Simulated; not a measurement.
# InSb: tests of the settings, part 2 of 2

Aim, for InSb: see how the mixing step moves the results, then sweep the length of the Broyden history.

DFT PBE, scalar-relativistic, plane waves, PAW.

### 9 Length of the Broyden history set to 2

Contents of input.yaml:

```yaml
crystal:
  lattice:
    - [2.312547475, -4.002622895, 0.0]
    - [2.312547475, 4.002622895, 0.0]
    - [0.0, 0.0, 7.6162979]
  atoms:
    - { symbol: In, position: [0.33188154, 0.66811846, 0.48814893] }
    - { symbol: In, position: [0.66811846, 0.33188154, 0.98814893] }
    - { symbol: Sb, position: [0.33449833, 0.66550167, 0.86185107] }
    - { symbol: Sb, position: [0.66550167, 0.33449833, 0.36185107] }
basis:
  ecutwfc: 420
kpoints:
  mp_grid: { grid: [10, 10, 6] }
hamiltonian:
  xc: pbe
scf:
  occupations: { method: gaussian, width: 0.1 }
  mixing: { ndim: 2, algorithm: broyden }
  max_iter: 120
  lower_state_search: "off"
  initial_density: { chi_scale: 0, normalization: atom }
output:
  forces: true
  stress: true
  eigenvalues: true
```

Launch:

```console
> dft run input.yaml --threads 1 --pin off --max-ram 2560MiB --backend cpu --events-out ev --progress --plain --runs-dir out
```

The program printed, cut to the lines that bear on the results:

```text
Warning: RAYON_NUM_THREADS=1 ignored (pool sized by the plan → 1); use --threads N
[...]
Pseudopotentials: kind: paw
Pseudopotential: In, paw, valence charge 13, recommended cutoff 420 eV (normal), In.paw
Pseudopotential: Sb, paw, valence charge 15, recommended cutoff 420 eV (normal), Sb.paw
Functional definition: PBE
[...]
Crystal: 4 atoms, lattice volume = 140.997 Å³
Basis set: ecut = 420 eV, 2779 PW (Γ), exchange–correlation on 64×64×108 points (8 copies of the dense FFT grid, shifted against one another)
Bands: 34, of which v1, the nominal top of the filled ones, is band 28 counted from 1 (27 counted from 0)
Symmetry: 4 space group operations
Space group: Cmc21 (ITA 36), of the structure as read, at distance tolerance 5.2e-5 Å
k-points: 124 of 600 (time reversal used)
[...]
SCF converged after 10 iterations
Stability not checked: this state was not tested for a lower state beside it, because the mixer in use, unlike msr1, does not test its closes by its own steps (another_mixer; see scf.mixing.algorithm and scf.lower_state_search)
Free energy (F): -24165.111370 eV
[...]
E sigma→0 (E₀):  -24165.111200 eV
Entropy (-TS):   -0.000339 eV (-0.085 meV/atom)
Fermi energy:    7.026983 eV
[...]
--- Forces (eV/Å), atoms counted from 1 ---
  atom   1  In     0.00000000    -0.00908081    -0.00909823
  atom   2  In    -0.00000000     0.00908081    -0.00909823
  atom   3  Sb     0.00000000    -0.00256547     0.00909533
  atom   4  Sb     0.00000000     0.00256547     0.00909533
[...]
--- Stress (GPa, compression-positive) ---
        1.381682       0.000000       0.000000
        0.000000       1.406665       0.000000
        0.000000       0.000000       1.403379
  P = ⅓ Tr σ = 1.3972 GPa (13.972 kbar)
--- Band table (eV; the first three rows and the last of 124) ---
[...]
```

It took 48 s on 1 thread of Intel Xeon at 2.70GHz, shared host; peak memory 0.67 GiB.

This run gives -6041.2778 eV/atom at zero smearing, pressure 1.40 GPa, largest force 0.013 eV/Å and no gap on the mesh.

### 10 Length of the Broyden history: 3

Changes to input.yaml since step 9:

```diff
@@ -18,3 +18,3 @@
   occupations: { method: gaussian, width: 0.1 }
-  mixing: { ndim: 2, algorithm: broyden }
+  mixing: { ndim: 3, algorithm: broyden }
   max_iter: 120
```

Launch:

```console
> dft run input.yaml --threads 1 --pin off --max-ram 2560MiB --backend cpu --events-out ev --progress --plain --runs-dir out
```

The program printed, cut to the lines that bear on the results:

```text
Warning: RAYON_NUM_THREADS=1 ignored (pool sized by the plan → 1); use --threads N
[...]
[... 4 set-up lines as earlier in the session ...]
[...]
Crystal: 4 atoms, lattice volume = 140.997 Å³
Basis set: ecut = 420 eV, 2779 PW (Γ), exchange–correlation on 64×64×108 points (8 copies of the dense FFT grid, shifted against one another)
Bands: 34, of which v1, the nominal top of the filled ones, is band 28 counted from 1 (27 counted from 0)
[... 2 set-up lines as earlier in the session ...]
k-points: 124 of 600 (time reversal used)
[...]
SCF converged after 10 iterations
Stability not checked: this state was not tested for a lower state beside it, because the mixer in use, unlike msr1, does not test its closes by its own steps (another_mixer; see scf.mixing.algorithm and scf.lower_state_search)
Free energy (F): -24165.111370 eV
[...]
E sigma→0 (E₀):  -24165.111200 eV
Entropy (-TS):   -0.000339 eV (-0.085 meV/atom)
Fermi energy:    7.027059 eV
[...]
--- Forces (eV/Å), atoms counted from 1 ---
  atom   1  In     0.00000000    -0.00908029    -0.00909111
  atom   2  In    -0.00000000     0.00908029    -0.00909111
  atom   3  Sb     0.00000000    -0.00256511     0.00908978
  atom   4  Sb     0.00000000     0.00256511     0.00908978
[...]
--- Stress (GPa, compression-positive) ---
        1.381453       0.000000       0.000000
        0.000000       1.406439       0.000000
        0.000000       0.000000       1.403144
  P = ⅓ Tr σ = 1.3970 GPa (13.970 kbar)
--- Band table (eV; the first three rows and the last of 124) ---
[...]
```

Run time: 47 s. Hardware: 1 thread of Intel Xeon at 2.70GHz, shared host; peak memory 0.67 GiB.

Result: -6041.2778 eV/atom at zero smearing, pressure 1.40 GPa, largest force 0.013 eV/Å and no gap on the mesh.

### 11 Length of the Broyden history: 5

Changes to input.yaml since step 10:

```diff
@@ -18,3 +18,3 @@
   occupations: { method: gaussian, width: 0.1 }
-  mixing: { ndim: 3, algorithm: broyden }
+  mixing: { ndim: 5, algorithm: broyden }
   max_iter: 120
```

Launch:

```console
> dft run input.yaml --threads 1 --pin off --max-ram 2560MiB --backend cpu --events-out ev --progress --plain --runs-dir out
```

The program printed, cut to the lines that bear on the results:

```text
Warning: RAYON_NUM_THREADS=1 ignored (pool sized by the plan → 1); use --threads N
[...]
[... 4 set-up lines as earlier in the session ...]
[...]
Crystal: 4 atoms, lattice volume = 140.997 Å³
Basis set: ecut = 420 eV, 2779 PW (Γ), exchange–correlation on 64×64×108 points (8 copies of the dense FFT grid, shifted against one another)
Bands: 34, of which v1, the nominal top of the filled ones, is band 28 counted from 1 (27 counted from 0)
[... 2 set-up lines as earlier in the session ...]
k-points: 124 of 600 (time reversal used)
[...]
SCF converged after 9 iterations
Stability not checked: this state was not tested for a lower state beside it, because the mixer in use, unlike msr1, does not test its closes by its own steps (another_mixer; see scf.mixing.algorithm and scf.lower_state_search)
Free energy (F): -24165.111370 eV
[...]
E sigma→0 (E₀):  -24165.111200 eV
Entropy (-TS):   -0.000339 eV (-0.085 meV/atom)
Fermi energy:    7.027054 eV
[...]
--- Forces (eV/Å), atoms counted from 1 ---
  atom   1  In     0.00000000    -0.00908065    -0.00909749
  atom   2  In    -0.00000000     0.00908065    -0.00909749
  atom   3  Sb     0.00000000    -0.00256507     0.00909531
  atom   4  Sb     0.00000000     0.00256507     0.00909531
[...]
--- Stress (GPa, compression-positive) ---
        1.381546       0.000000       0.000000
        0.000000       1.406531       0.000000
        0.000000       0.000000       1.403252
  P = ⅓ Tr σ = 1.3971 GPa (13.971 kbar)
--- Band table (eV; the first three rows and the last of 124) ---
[...]
```

Run time: 45 s. Hardware: 1 thread of Intel Xeon at 2.70GHz, shared host; peak memory 0.67 GiB.

Read-out: -6041.2778 eV/atom at zero smearing, pressure 1.40 GPa, largest force 0.013 eV/Å and no gap on the mesh.

### 12 Length of the Broyden history: 8

Changes to input.yaml since step 11:

```diff
@@ -18,3 +18,3 @@
   occupations: { method: gaussian, width: 0.1 }
-  mixing: { ndim: 5, algorithm: broyden }
+  mixing: { ndim: 8, algorithm: broyden }
   max_iter: 120
```

Launch:

```console
> dft run input.yaml --threads 1 --pin off --max-ram 2560MiB --backend cpu --events-out ev --progress --plain --runs-dir out
```

The program printed, cut to the lines that bear on the results:

```text
Warning: RAYON_NUM_THREADS=1 ignored (pool sized by the plan → 1); use --threads N
[...]
[... 4 set-up lines as earlier in the session ...]
[...]
Crystal: 4 atoms, lattice volume = 140.997 Å³
Basis set: ecut = 420 eV, 2779 PW (Γ), exchange–correlation on 64×64×108 points (8 copies of the dense FFT grid, shifted against one another)
Bands: 34, of which v1, the nominal top of the filled ones, is band 28 counted from 1 (27 counted from 0)
[... 2 set-up lines as earlier in the session ...]
k-points: 124 of 600 (time reversal used)
[...]
SCF converged after 9 iterations
Stability not checked: this state was not tested for a lower state beside it, because the mixer in use, unlike msr1, does not test its closes by its own steps (another_mixer; see scf.mixing.algorithm and scf.lower_state_search)
Free energy (F): -24165.111370 eV
[...]
E sigma→0 (E₀):  -24165.111200 eV
Entropy (-TS):   -0.000339 eV (-0.085 meV/atom)
Fermi energy:    7.027032 eV
[...]
--- Forces (eV/Å), atoms counted from 1 ---
  atom   1  In     0.00000000    -0.00908011    -0.00909136
  atom   2  In    -0.00000000     0.00908011    -0.00909136
  atom   3  Sb     0.00000000    -0.00256479     0.00908943
  atom   4  Sb     0.00000000     0.00256479     0.00908943
[...]
--- Stress (GPa, compression-positive) ---
        1.381466       0.000000       0.000000
        0.000000       1.406454       0.000000
        0.000000       0.000000       1.403137
  P = ⅓ Tr σ = 1.3970 GPa (13.970 kbar)
--- Band table (eV; the first three rows and the last of 124) ---
[...]
```

Run time: 48 s. Hardware: 1 thread of Intel Xeon at 2.70GHz, shared host; peak memory 0.67 GiB.

Read-out: -6041.2778 eV/atom at zero smearing, pressure 1.40 GPa, largest force 0.013 eV/Å and no gap on the mesh.

### 13 What the length of the Broyden history changes

All start from plain superposed atomic densities. The mixer is switched to Broyden's for this series.

| length of the Broyden history | converged | SCF cycles | energy above the lowest (meV/atom) | CPU time |
| --- | --- | --- | --- | --- |
| 2 | yes | 10 | 0.00 | 48 s |
| 3 | yes | 10 | 0.00 | 47 s |
| 5 | yes | 9 | 0.00 | 45 s |
| 8 | yes | 9 | 0.00 | 48 s |

The times were taken beside other jobs on the same host; read them as orders of magnitude.

Residual dr2 (eV) at cycles 1, 3, 5 and 9:

| length of the Broyden history | 1 | 3 | 5 | 9 |
| --- | --- | --- | --- | --- |
| 2 | 9.5e-01 | 2.9e-02 | 6.6e-04 | 2.8e-07 |
| 3 | 9.5e-01 | 2.9e-02 | 2.3e-04 | 1.3e-07 |
| 5 | 9.5e-01 | 2.9e-02 | 2.3e-04 | 4.5e-08 |
| 8 | 9.5e-01 | 2.9e-02 | 2.3e-04 | 2.0e-08 |

### 14 Outcome

This closing draws on all 2 parts.

| quantity | value |
| --- | --- |
| fewest cycles, mixing step | 8 with 0.2, 0.4, 0.6 and 0.8 |
| fewest cycles, length of the Broyden history | 9 with 5 and 8 |

What this shows: Cycles by mixing step: 8 for 0.2, 0.4, 0.6 and 0.8, up to 9 for 0.05. A difference of one cycle can be an accident of the threshold. The converged energies agree, as they must where the state is the same. The default mixer learns its step from the history of residuals, so the typed step mostly sets the first cycles. Cycles by length of the Broyden history: 9 for 5 and 8, up to 10 for 2 and 3. All converged runs end on the same energy: here the setting changes the path, not the answer. Spin-orbit coupling is left out for Sb.
